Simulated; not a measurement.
# Molecular dynamics of Sc16In8Ga

Input:

```yaml
accuracy: low
crystal:
  lattice:
    - [10.086088, 0.0, 0.0]
    - [-5.043044, 8.734809, 0.0]
    - [0.0, 0.0, 15.726699]
  atoms:
    - { symbol: Sc, position: [0.0, 0.0, 0.0635861] }
    - { symbol: Sc, position: [-0.01928428, 0.01958536, 0.2634459] }
    - { symbol: Sc, position: [0.20234012, 0.35163322, 0.34680653] }
    - { symbol: Sc, position: [0.31970061, 0.13950941, 0.17190762] }
    - { symbol: In, position: [0.17187542, 0.33606937, 0.14404534] }
    - { symbol: In, position: [0.31733331, 0.13489919, 0.35873151] }
    - { symbol: Sc, position: [0.0, 0.5, 0.0635861] }
    - { symbol: Sc, position: [-0.01931141, 0.4616181, 0.26341145] }
    - { symbol: Sc, position: [0.16675037, 0.83342378, 0.27022439] }
    - { symbol: Sc, position: [0.31987779, 0.68014468, 0.17236785] }
    - { symbol: In, position: [0.16668508, 0.83328594, 0.05375966] }
    - { symbol: In, position: [0.31712117, 0.68308953, 0.35914082] }
    - { symbol: Sc, position: [0.5, 0.0, 0.0635861] }
    - { symbol: Sc, position: [0.53846966, 0.01948461, 0.26341708] }
    - { symbol: Sc, position: [0.64865604, 0.35169095, 0.34696637] }
    - { symbol: Sc, position: [0.83330267, 0.16667621, 0.14365961] }
    - { symbol: In, position: [0.66407424, 0.33594929, 0.14404977] }
    - { symbol: In, position: [0.83316145, 0.16692359, 0.35528056] }
    - { symbol: Sc, position: [0.5, 0.5, 0.0635861] }
    - { symbol: Sc, position: [0.50001922, 0.49976714, 0.22790248] }
    - { symbol: Sc, position: [0.64855764, 0.79762734, 0.34671334] }
    - { symbol: Sc, position: [0.86049179, 0.68031202, 0.17203812] }
    - { symbol: In, position: [0.66391057, 0.82805625, 0.14405554] }
    - { symbol: In, position: [0.86549171, 0.68295425, 0.35887938] }
    - { symbol: Ga, position: [0.50015839, 0.49990055, 0.41043023] }
basis:
  ecutwfc: 420.0
kpoints:
  mp_grid: { grid: [1, 1, 1] }
hamiltonian:
  xc: pbe
scf:
  occupations: { method: fermi_dirac, width: 0.05 }
  lower_state_search: "off"
md:
  timestep: 2
  n_steps: 300
  ensemble: nvt_langevin
  temperature: 1200.0
  initial_velocities: maxwell_boltzmann
  seed: 132454
  friction: 0.01
  constraints: [{ sites: [0, 6, 12, 18] }]
```

Run as:

```bash
$ dft run input.yaml --threads 4 --pin off --max-ram 10240MiB --backend cpu --events-out ev --progress --plain --runs-dir out
```

It starts from a relaxed structure.

Output, in part (step lines):

```
md step     0: t =     0.00 fs  T =  1200.0 K  F+E_penalty+E_count = -82734.35948427 eV  E_kin = 3.257352 eV  (11 SCF iters)
md step     1: t =     2.00 fs  T =  1203.8 K  F+E_penalty+E_count = -82734.35057686 eV  E_kin = 3.267560 eV  (8 SCF iters)
md step     2: t =     4.00 fs  T =  1189.1 K  F+E_penalty+E_count = -82734.32470198 eV  E_kin = 3.227875 eV  (8 SCF iters)
md step     3: t =     6.00 fs  T =  1138.3 K  F+E_penalty+E_count = -82734.28285809 eV  E_kin = 3.089883 eV  (8 SCF iters)
md step     4: t =     8.00 fs  T =  1147.1 K  F+E_penalty+E_count = -82734.22469300 eV  E_kin = 3.113662 eV  (8 SCF iters)
md step     5: t =    10.00 fs  T =  1085.4 K  F+E_penalty+E_count = -82734.15033063 eV  E_kin = 2.946267 eV  (6 SCF iters)
md step     6: t =    12.00 fs  T =  1032.9 K  F+E_penalty+E_count = -82734.06225607 eV  E_kin = 2.803863 eV  (6 SCF iters)
md step     7: t =    14.00 fs  T =  1037.1 K  F+E_penalty+E_count = -82733.96161382 eV  E_kin = 2.815247 eV  (6 SCF iters)
[... lines left out ...]
md step   300: t =   600.00 fs  T =  1268.5 K  F+E_penalty+E_count = -82730.37714951 eV  E_kin = 3.443253 eV  (9 SCF iters)
```

The steps, from the saved trajectory:

```tsv
time (fs)	T (K)	potential energy less start (eV)
0	1200	0.000
20	894	0.760
40	751	2.021
60	713	2.560
80	865	2.529
100	1156	2.630
120	969	2.498
140	973	2.279
160	918	2.107
180	1052	2.141
200	880	2.811
220	999	3.195
240	1131	3.058
260	835	3.395
280	723	3.298
300	997	2.723
320	1016	2.699
340	919	3.346
360	868	3.140
380	890	2.496
400	1044	2.614
420	655	3.327
440	760	3.221
460	1270	2.785
480	860	3.160
500	917	3.128
520	973	2.947
540	1137	3.083
560	966	3.942
580	843	4.567
600	1268	3.982
```

The run went to its last step. The mean temperature of the second half is 20 % below the set value. A run of 0.6 ps of so small a system gives no equilibrium averages. Limits of this set-up: coarse k mesh, thin slab, slab without dipole correction, a typed lattice constant that wasn't relaxed here, low accuracy level.

Mean squared displacements from the first frame to the last: Sc 0.14 Å², In 0.21 Å², Ga 0.30 Å².

Last frame:

```xyz
25
Lattice="10.0861 0.0000 0.0000 -5.0430 8.7348 0.0000 0.0000 0.0000 15.7267" Properties=species:S:1:pos:R:3
Sc 0.000 0.000 1.000
Sc -0.352 0.431 4.086
Sc 0.637 3.215 5.511
Sc 2.792 1.274 2.551
In -0.346 3.083 2.212
In 2.656 1.524 5.351
Sc -2.522 4.367 1.000
Sc -2.184 4.260 3.915
Sc -2.368 7.356 4.168
Sc 0.300 6.234 3.067
In -2.507 7.315 1.133
In -0.427 6.678 5.989
Sc 5.043 0.000 1.000
Sc 5.577 0.242 4.157
Sc 5.174 3.088 4.941
Sc 7.564 1.411 1.802
In 5.069 2.992 1.604
In 7.614 1.410 5.694
Sc 2.522 4.367 1.000
Sc 2.751 4.146 3.435
Sc 2.680 7.138 5.873
Sc 5.352 5.871 2.887
In 2.510 7.283 1.961
In 5.359 6.102 5.589
Ga 2.928 4.737 6.484
```

Time of the run: 12 min on 4 threads of Intel(R) Xeon(R) 6985P-C CPU @ 2.30GHz (Granite Rapids), on a shared host, peak memory 1.5 GiB.
